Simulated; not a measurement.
# WCl+ (triplet): the correlation ladder, def2-TZVPP

How much of the correlation energy of WCl+ (triplet) does each wave-function method recover here?

Program: an electronic-structure code, Gaussian basis. Level of theory: def2-TZVPP, core rule «outside noble gas», up to 9 orbitals frozen. These are calculated values, not measurements.

Plan: UHF; CCSD(T) on ROHF; CCSD(T) on UHF; CCSDT(Q) on ROHF; CCSDT(Q) on UHF; CASSCF and NEVPT2, 12 electrons in 10 orbitals.

7 further runs of the same task are left out: 2 for a known fault of the program, 5 set aside as unsound or not needed.

**1. The system**

The geometry is a PBE0/def2-TZVP stationary point (not a proven minimum) of the parent state, kept for this charge and spin. No spin-orbit coupling is included. Elements past krypton take def2 core potentials.

2 atoms, charge 1, spin multiplicity 3.

Atoms are counted from 1 here; the program's logs count them from 0.

Bond lengths: W1–Cl2 2.233 Å.

In the tables R marks a restricted open-shell determinant and U an unrestricted one; 'valence' is the active space of 12 electrons in 10 orbitals; energies count from the table's Hartree-Fock row.

**2. UHF**

The input, in.yaml:

```yaml
crystal:
  periodic: [false, false, false]
  atoms:
    - {symbol: W, position_ang: [0.000000, 0.000000, 0.000000]}
    - {symbol: Cl, position_ang: [0.000000, 0.000000, 2.233000]}
basis:
  gaussian: {orbitals: def2-TZVPP}
total_charge: 1
magnetization: {spin_polarized: true, initial_magnetization: 2}
hamiltonian: {xc: hf}
output: {orbitals: {seedname: orbitals}}
```

Started as:

```
> dft run in.yaml --threads 1 --pin off --events-out ev --progress --plain --max-ram 2816MiB --backend cpu
```

The program printed (excerpt; [...] marks lines left out):

```text
Functional definition: HF
  name "HF"
  cite "Fock, Z. Phys. 61, 126 (1930) doi:10.1007/BF01340294"
  parent pbe
[...]
887 factors; their error is unknown
[...]
mean field -14302.57839970 eV, -525.6100615532 hartree, gradient 3.9e-6 eV, S^2 2.995151; 14 other end points of the search recorded, 0 dependent functions left out
reference -14302.57839970 eV, -525.6100615532 hartree; 16, 14 occupied and 82, 84 virtual orbitals, 887 factors
Total energy: -14302.57839970 eV, -525.6100615532 hartree
```

Run time: 20 s. Hardware: 1 thread of AMD EPYC 7R13, shared host; peak memory 0.26 GiB.

From the report: ⟨S²⟩ of the determinant 2.995 (pure triplet: 2.00). The determinant is far from a pure spin state, so its energy mixes those of several spin states (harmless only where they are near-degenerate, as at dissociation).

**3. CCSD(T) on ROHF**

Changes to in.yaml since step 2:

```diff
@@ -8,4 +8,3 @@
 total_charge: 1
-magnetization: {spin_polarized: true, initial_magnetization: 2}
-hamiltonian: {xc: hf}
-output: {orbitals: {seedname: orbitals}}
+magnetization: {spin_polarized: false, initial_magnetization: 2}
+correlation: {method: ccsd_t, electrons: outside_noble_gas}
```

Started as:

```
> dft run in.yaml --threads 2 --pin off --events-out ev --progress --plain --max-ram 16896MiB --backend cuda --devices 0, --max-vram 18GiB
```

The program printed (excerpt; [...] marks lines left out):

```text
Functional definition: HF
  name "HF"
  cite "Fock, Z. Phys. 61, 126 (1930) doi:10.1007/BF01340294"
  parent pbe
[...]
620 factors; integrals over basis functions are off by at most 1.0e-3 eV
[...]
mean field -14301.54771936 eV, -525.5721847492 hartree, gradient 2.4e-6 eV, S^2 2.000000; 42 other end points of the search recorded, 0 dependent functions left out
[...]
determinant -14301.54771936 eV, -525.5721847492 hartree, with singles and doubles -14310.22190085 eV, -525.8909550394 hartree
determinant -14301.50154208 eV, -525.5704877654 hartree, with singles and doubles -14310.20717036 eV, -525.8904137039 hartree
determinant -14301.50154208 eV, -525.5704877654 hartree, with singles and doubles -14310.20731003 eV, -525.8904188368 hartree
determinant -14301.49618806 eV, -525.5702910088 hartree, with singles and doubles -14310.24515794 eV, -525.8918097219 hartree
[...]
determinant -14299.99247994 eV, -525.5150307549 hartree, with singles and doubles -14308.70708933 eV, -525.8352867428 hartree
determinant -14299.79102095 eV, -525.5076272733 hartree, with singles and doubles -14308.17933113 eV, -525.8158919866 hartree
determinant -14299.30387906 eV, -525.4897251391 hartree, with singles and doubles -14308.08001219 eV, -525.8122420831 hartree
[...]
unrestricted determinant -14302.57849642 eV, -525.6100651077 hartree, S^2 2.9952
9 core orbitals not correlated: weight in the atoms' cores, before any rotation towards them, 0.998 or more for the frozen orbitals, at most 0.001 for the correlated occupied ones
reference -14301.49618806 eV, -525.5702910089 hartree; 7, 5 occupied and 82, 84 virtual orbitals, 620 factors
second order -8.00133609 eV of doubles, -0.02503935 eV of singles
cycle   1  -8.73048588 eV  change    1.9e-5 eV  update   2.7e-5
[...]
cycle   3  -8.73049202 eV  change   -1.3e-7 eV  update   8.1e-6
perturbative correction -0.57172785 eV, -0.0210106109 hartree
Total energy: -14310.79840793 eV, -525.9121412837 hartree
```

It took 33 s on 1 × H100 (card shared with other runs) with 2 threads of AMD EPYC 7R13, shared host; peak host memory 0.91 GiB.

From the report: correlation -9.3022 eV; T1 0.068; largest double amplitude 0.09.

**4. CCSD(T) on UHF**

Changes to in.yaml since step 3:

```diff
@@ -8,3 +8,3 @@
 total_charge: 1
-magnetization: {spin_polarized: false, initial_magnetization: 2}
+magnetization: {spin_polarized: true, initial_magnetization: 2}
 correlation: {method: ccsd_t, electrons: outside_noble_gas}
```

Same command.

The program printed (excerpt; [...] marks lines left out):

```text
Functional definition: HF
  name "HF"
  cite "Fock, Z. Phys. 61, 126 (1930) doi:10.1007/BF01340294"
  parent pbe
[...]
620 factors; integrals over basis functions are off by at most 1.0e-3 eV
[...]
mean field -14302.57849642 eV, -525.6100651077 hartree, gradient 4.6e-6 eV, S^2 2.995151; 59 other end points of the search recorded, 0 dependent functions left out
determinant -14302.57849642 eV, -525.6100651077 hartree, with singles and doubles -14310.95131715 eV, -525.9177605942 hartree
determinant -14302.57748391 eV, -525.6100278983 hartree, with singles and doubles -14310.95685897 eV, -525.9179642522 hartree
determinant -14302.54074632 eV, -525.6086778168 hartree, with singles and doubles -14310.89463407 eV, -525.9156775293 hartree
determinant -14302.49870276 eV, -525.6071327446 hartree, with singles and doubles -14310.84451245 eV, -525.9138355938 hartree
[...]
determinant -14300.04120551 eV, -525.5168213865 hartree, with singles and doubles -14308.30455416 eV, -525.8204938482 hartree
determinant -14299.63589297 eV, -525.5019264254 hartree, with singles and doubles -14307.16133514 eV, -525.7784813241 hartree
9 core orbitals not correlated: weight in the atoms' cores, before any rotation towards them, 0.997 or more for the frozen orbitals, at most 0.001 for the correlated occupied ones
reference -14302.39867569 eV, -525.6034568177 hartree; 7, 5 occupied and 82, 84 virtual orbitals, 620 factors
second order -7.59249062 eV of doubles, -0.00000000 eV of singles
cycle   1  -8.60280199 eV  change   -1.4e-6 eV  update   6.8e-6
[...]
cycle   6  -8.60281346 eV  change   -3.7e-6 eV  update   3.4e-6
perturbative correction -0.74697707 eV, -0.0274509010 hartree
WARN: the results are in doubt because among natural orbitals the method converges to other amplitudes
Total energy: -14311.74846623 eV, -525.9470552823 hartree
In doubt: among natural orbitals the method converges to other amplitudes
```

Run time: 50 s. Hardware: 1 × H100 (card shared with other runs) with 2 threads of AMD EPYC 7R13, shared host; peak host memory 0.94 GiB.

From the report: ⟨S²⟩ of the determinant 3.020 (pure triplet: 2.00); correlation -9.3498 eV; T1 0.034; largest double amplitude 0.29. The determinant is far from a pure spin state, so its energy mixes those of several spin states (harmless only where they are near-degenerate, as at dissociation). The program marks this result as in doubt; its last lines say why.

**5. CCSDT(Q) on ROHF**

Changes to in.yaml since step 4:

```diff
@@ -8,3 +8,3 @@
 total_charge: 1
-magnetization: {spin_polarized: true, initial_magnetization: 2}
-correlation: {method: ccsd_t, electrons: outside_noble_gas}
+magnetization: {spin_polarized: false, initial_magnetization: 2}
+correlation: {method: ccsdt_q, electrons: outside_noble_gas}
```

The command is unchanged.

The program printed:

```text
Functional definition: HF
  name "HF"
  cite "Fock, Z. Phys. 61, 126 (1930) doi:10.1007/BF01340294"
  parent pbe
  exchange = exact_x
  correlation = 0
1156 factors; integrals over basis functions are off by at most 1.6e-7 eV
mean field evaluation 1: about -14297.2072 eV, gradient 3.3e1 eV
mean field evaluation 2: about -14297.3498 eV, gradient 3.3e1 eV
mean field evaluation 4: about -14301.0332 eV, gradient 3.8e0 eV
mean field evaluation 8: about -14301.2934 eV, gradient 1.6e0 eV
mean field evaluation 16: about -14301.4226 eV, gradient 2.8e-3 eV
mean field evaluation 32: about -14301.4881 eV, gradient 3.2e-1 eV
mean field evaluation 64: about -14301.4225 eV, gradient 4.2e-2 eV
mean field evaluation 96: about -14300.5307 eV, gradient 1.1e1 eV
mean field evaluation 128: about -14301.0608 eV, gradient 5.0e0 eV
mean field evaluation 160: about -14301.4968 eV, gradient 3.0e-1 eV
mean field evaluation 192: about -14301.2167 eV, gradient 6.6e-1 eV
mean field evaluation 224: about -14301.5064 eV, gradient 1.5e0 eV
mean field evaluation 256: about -14301.1464 eV, gradient 9.4e-1 eV
mean field evaluation 288: about -14301.4223 eV, gradient 9.8e-2 eV
mean field evaluation 320: about -14301.4970 eV, gradient 3.2e-1 eV
mean field evaluation 352: about -14301.4216 eV, gradient 6.4e-1 eV
mean field evaluation 384: about -14300.6781 eV, gradient 2.8e0 eV
mean field evaluation 416: about -14301.4920 eV, gradient 5.2e-1 eV
mean field evaluation 448: about -14298.2957 eV, gradient 2.9e1 eV
mean field evaluation 480: about -14300.8814 eV, gradient 3.1e0 eV
mean field evaluation 512: about -14301.1711 eV, gradient 1.9e0 eV
mean field evaluation 544: about -14301.2428 eV, gradient 1.1e0 eV
mean field evaluation 576: about -14301.5431 eV, gradient 5.2e-1 eV
mean field evaluation 608: about -14301.2999 eV, gradient 5.3e0 eV
mean field evaluation 640: about -14301.2229 eV, gradient 6.4e-1 eV
mean field evaluation 672: about -14301.1624 eV, gradient 2.5e0 eV
mean field evaluation 704: about -14301.0368 eV, gradient 6.8e0 eV
mean field evaluation 736: about -14301.5462 eV, gradient 4.6e-2 eV
mean field evaluation 768: about -14301.2632 eV, gradient 1.3e-3 eV
mean field evaluation 800: about -14301.2631 eV, gradient 1.3e-2 eV
mean field evaluation 832: about -14301.2596 eV, gradient 2.7e-1 eV
mean field evaluation 864: about -14300.9077 eV, gradient 6.8e-1 eV
mean field evaluation 896: about -14300.9072 eV, gradient 1.0e-1 eV
mean field evaluation 928: about -14300.7977 eV, gradient 2.2e0 eV
mean field evaluation 960: about -14300.8205 eV, gradient 7.6e-1 eV
mean field evaluation 992: about -14301.3236 eV, gradient 1.5e-2 eV
mean field evaluation 1024: about -14301.4164 eV, gradient 3.7e-1 eV
mean field evaluation 1056: about -14301.2134 eV, gradient 7.5e-1 eV
mean field evaluation 1088: about -14301.4116 eV, gradient 1.8e0 eV
mean field evaluation 1120: about -14298.8160 eV, gradient 1.5e1 eV
mean field evaluation 1152: about -14300.6894 eV, gradient 6.1e-1 eV
mean field evaluation 1184: about -14300.9699 eV, gradient 3.9e-1 eV
mean field evaluation 1216: about -14300.5733 eV, gradient 2.4e-4 eV
mean field evaluation 1248: about -14300.3595 eV, gradient 3.9e0 eV
mean field evaluation 1280: about -14300.5734 eV, gradient 1.5e0 eV
mean field evaluation 1312: about -14300.3330 eV, gradient 3.6e0 eV
mean field evaluation 1344: about -14299.9611 eV, gradient 1.8e-1 eV
mean field evaluation 1376: about -14296.8942 eV, gradient 3.5e1 eV
mean field evaluation 1408: about -14300.9067 eV, gradient 3.4e-2 eV
mean field evaluation 1440: about -14300.9156 eV, gradient 4.8e-1 eV
mean field evaluation 1472: about -14300.9077 eV, gradient 2.0e-1 eV
mean field evaluation 1504: about -14300.8451 eV, gradient 6.7e-1 eV
mean field evaluation 1536: about -14300.9061 eV, gradient 5.7e-2 eV
mean field evaluation 1568: about -14300.9077 eV, gradient 2.0e-1 eV
mean field evaluation 1600: about -14301.0979 eV, gradient 6.8e-1 eV
mean field evaluation 1632: about -14301.0783 eV, gradient 1.9e-3 eV
mean field evaluation 1664: about -14301.0028 eV, gradient 3.1e-3 eV
mean field evaluation 1696: about -14300.0940 eV, gradient 1.3e1 eV
mean field evaluation 1728: about -14301.0398 eV, gradient 1.9e0 eV
mean field evaluation 1760: about -14301.1171 eV, gradient 5.5e-1 eV
mean field evaluation 1792: about -14301.2153 eV, gradient 1.4e-1 eV
mean field evaluation 1824: about -14300.6434 eV, gradient 1.4e0 eV
mean field evaluation 1856: about -14301.2162 eV, gradient 7.7e-4 eV
mean field evaluation 1888: about -14301.2162 eV, gradient 1.4e-2 eV
mean field evaluation 1920: about -14300.4282 eV, gradient 5.0e-2 eV
mean field evaluation 1952: about -14300.2712 eV, gradient 2.1e-1 eV
mean field evaluation 1984: about -14299.9476 eV, gradient 1.1e1 eV
mean field evaluation 2016: about -14301.1771 eV, gradient 1.5e0 eV
mean field evaluation 2048: about -14300.8468 eV, gradient 6.6e-1 eV
mean field evaluation 2080: about -14300.9063 eV, gradient 5.4e-2 eV
mean field evaluation 2112: about -14300.9066 eV, gradient 5.5e-2 eV
mean field evaluation 2144: about -14300.1268 eV, gradient 1.3e1 eV
mean field evaluation 2176: about -14301.2162 eV, gradient 2.2e-2 eV
mean field evaluation 2208: about -14300.0336 eV, gradient 6.3e-1 eV
mean field evaluation 2240: about -14301.2162 eV, gradient 7.2e-4 eV
mean field evaluation 2272: about -14299.7863 eV, gradient 7.0e-1 eV
mean field evaluation 2304: about -14298.2774 eV, gradient 1.2e0 eV
mean field evaluation 2336: about -14297.0516 eV, gradient 7.9e-1 eV
mean field evaluation 2368: about -14299.3702 eV, gradient 1.0e1 eV
mean field evaluation 2400: about -14298.5059 eV, gradient 1.7e1 eV
mean field evaluation 2432: about -14298.4005 eV, gradient 2.1e1 eV
mean field evaluation 2464: about -14296.4038 eV, gradient 2.6e1 eV
mean field evaluation 2496: about -14301.0004 eV, gradient 1.2e0 eV
mean field -14301.54773589 eV, -525.5721853566 hartree, gradient 2.6e-6 eV, S^2 2.000000; 42 other end points of the search recorded, 0 dependent functions left out
[... 20 lines left out ...]
determinant -14301.54773589 eV, -525.5721853566 hartree, with singles and doubles -14310.22165301 eV, -525.8909459314 hartree
determinant -14301.50155872 eV, -525.5704883770 hartree, with singles and doubles -14310.20735029 eV, -525.8904203164 hartree
determinant -14301.50155872 eV, -525.5704883770 hartree, with singles and doubles -14310.20693039 eV, -525.8904048852 hartree
determinant -14301.49620397 eV, -525.5702915935 hartree, with singles and doubles -14310.24531500 eV, -525.8918154937 hartree
determinant -14301.42257803 eV, -525.5675858902 hartree, with singles and doubles -14310.23778876 eV, -525.8915389095 hartree
determinant -14301.32359020 eV, -525.5639481547 hartree, with singles and doubles -14309.91956575 eV, -525.8798444294 hartree
determinant -14301.26736507 eV, -525.5618819190 hartree, with singles and doubles -14310.12516533 eV, -525.8874000745 hartree
determinant -14301.26322055 eV, -525.5617296107 hartree, with singles and doubles -14309.81829416 eV, -525.8761227671 hartree
determinant -14301.21622908 eV, -525.5600027060 hartree, with singles and doubles -14309.73854751 eV, -525.8731921318 hartree
determinant -14301.18063114 eV, -525.5586945061 hartree, with singles and doubles -14309.80084747 eV, -525.8754816131 hartree
determinant -14301.07829410 eV, -525.5549336893 hartree, with singles and doubles -14309.78667560 eV, -525.8749608066 hartree
determinant -14301.00280550 eV, -525.5521595343 hartree, with singles and doubles -14309.53106834 eV, -525.8655674128 hartree
determinant -14300.74993038 eV, -525.5428665452 hartree, with singles and doubles -14309.53381307 eV, -525.8656682798 hartree
determinant -14300.66172595 eV, -525.5396250919 hartree, with singles and doubles -14309.32668882 eV, -525.8580566043 hartree
determinant -14300.57334557 eV, -525.5363771730 hartree, with singles and doubles -14309.41910338 eV, -525.8614527766 hartree
determinant -14300.42830794 eV, -525.5310471384 hartree, with singles and doubles -14308.83620320 eV, -525.8400315901 hartree
determinant -14300.27187989 eV, -525.5252985137 hartree, with singles and doubles -14308.71660863 eV, -525.8356365709 hartree
determinant -14300.04444612 eV, -525.5169404766 hartree, with singles and doubles -14309.42401515 eV, -525.8616332810 hartree
determinant -14299.99249593 eV, -525.5150313422 hartree, with singles and doubles -14308.76792952 eV, -525.8375225787 hartree
determinant -14299.79103849 eV, -525.5076279179 hartree, with singles and doubles -14308.21934834 eV, -525.8173625922 hartree
determinant -14299.30389131 eV, -525.4897255893 hartree, with singles and doubles -14308.14400015 eV, -525.8145935973 hartree
determinant -14301.54773589 eV, -525.5721853566 hartree, with singles and doubles -14310.22251713 eV, -525.8909776872 hartree
determinant -14301.50155872 eV, -525.5704883770 hartree, with singles and doubles -14310.20830053 eV, -525.8904552369 hartree
determinant -14301.50155872 eV, -525.5704883770 hartree, with singles and doubles -14310.20831072 eV, -525.8904556115 hartree
determinant -14301.49620397 eV, -525.5702915935 hartree, with singles and doubles -14310.22671323 eV, -525.8911318913 hartree
determinant -14301.42257803 eV, -525.5675858902 hartree, with singles and doubles -14310.20360007 eV, -525.8902824981 hartree
determinant -14301.32359020 eV, -525.5639481547 hartree, with singles and doubles -14309.91944162 eV, -525.8798398677 hartree
determinant -14301.26736507 eV, -525.5618819190 hartree, with singles and doubles -14310.12270709 eV, -525.8873097362 hartree
determinant -14301.26322055 eV, -525.5617296107 hartree, with singles and doubles -14309.82664000 eV, -525.8764294711 hartree
determinant -14301.21622908 eV, -525.5600027060 hartree, with singles and doubles -14309.73468286 eV, -525.8730501085 hartree
determinant -14301.18063114 eV, -525.5586945061 hartree, with singles and doubles -14309.82565571 eV, -525.8763932990 hartree
determinant -14301.07829410 eV, -525.5549336893 hartree, with singles and doubles -14309.76309142 eV, -525.8740941037 hartree
determinant -14301.26736507 eV, -525.5618819190 hartree, with singles and doubles -14310.05844104 eV, -525.8849480024 hartree
determinant -14301.26736507 eV, -525.5618819190 hartree, with singles and doubles -14310.12269616 eV, -525.8873093344 hartree
determinant -14301.00280550 eV, -525.5521595343 hartree, with singles and doubles -14309.47439046 eV, -525.8634845394 hartree
determinant -14300.74993038 eV, -525.5428665452 hartree, with singles and doubles -14309.46568931 eV, -525.8631647778 hartree
determinant -14300.66172595 eV, -525.5396250919 hartree, with singles and doubles -14309.26253901 eV, -525.8556991422 hartree
determinant -14300.57334557 eV, -525.5363771730 hartree, with singles and doubles -14309.34090554 eV, -525.8585790590 hartree
determinant -14300.42830794 eV, -525.5310471384 hartree, with singles and doubles -14308.78015536 eV, -525.8379718698 hartree
determinant -14300.27187989 eV, -525.5252985137 hartree, with singles and doubles -14308.65929121 eV, -525.8335301942 hartree
determinant -14300.04444612 eV, -525.5169404766 hartree, with singles and doubles -14309.33251724 eV, -525.8582707946 hartree
determinant -14299.99249593 eV, -525.5150313422 hartree, with singles and doubles -14308.70710275 eV, -525.8352872362 hartree
determinant -14299.79103849 eV, -525.5076279179 hartree, with singles and doubles -14308.17934371 eV, -525.8158924489 hartree
determinant -14299.30389131 eV, -525.4897255893 hartree, with singles and doubles -14308.08001980 eV, -525.8122423627 hartree
[... 1 line left out ...]
unrestricted determinant -14302.57851511 eV, -525.6100657945 hartree, S^2 2.9952
9 core orbitals not correlated: weight in the atoms' cores, before any rotation towards them, 0.998 or more for the frozen orbitals, at most 0.001 for the correlated occupied ones
[... 1 line left out ...]
second order -8.00135042 eV of doubles, -0.02503945 eV of singles
[... 358 lines left out ...]
the amplitudes didn't converge, or were refused; trying again from the screening CCSD amplitudes
[... 356 lines left out ...]
Error: not converged in 300 cycles: update norm 3.887e-5, energy change -5.926e-6 eV, smallest ratio of the change in the update to the step in singles and doubles: 3.0e-3
```

Wall time 5.6 min (1 × H100 (card shared with other runs) with 2 threads of AMD EPYC 7R13, shared host); peak host memory 1.7 GiB.

The run did not converge; it gives no energy for the table.

[end of part 1 of 2]
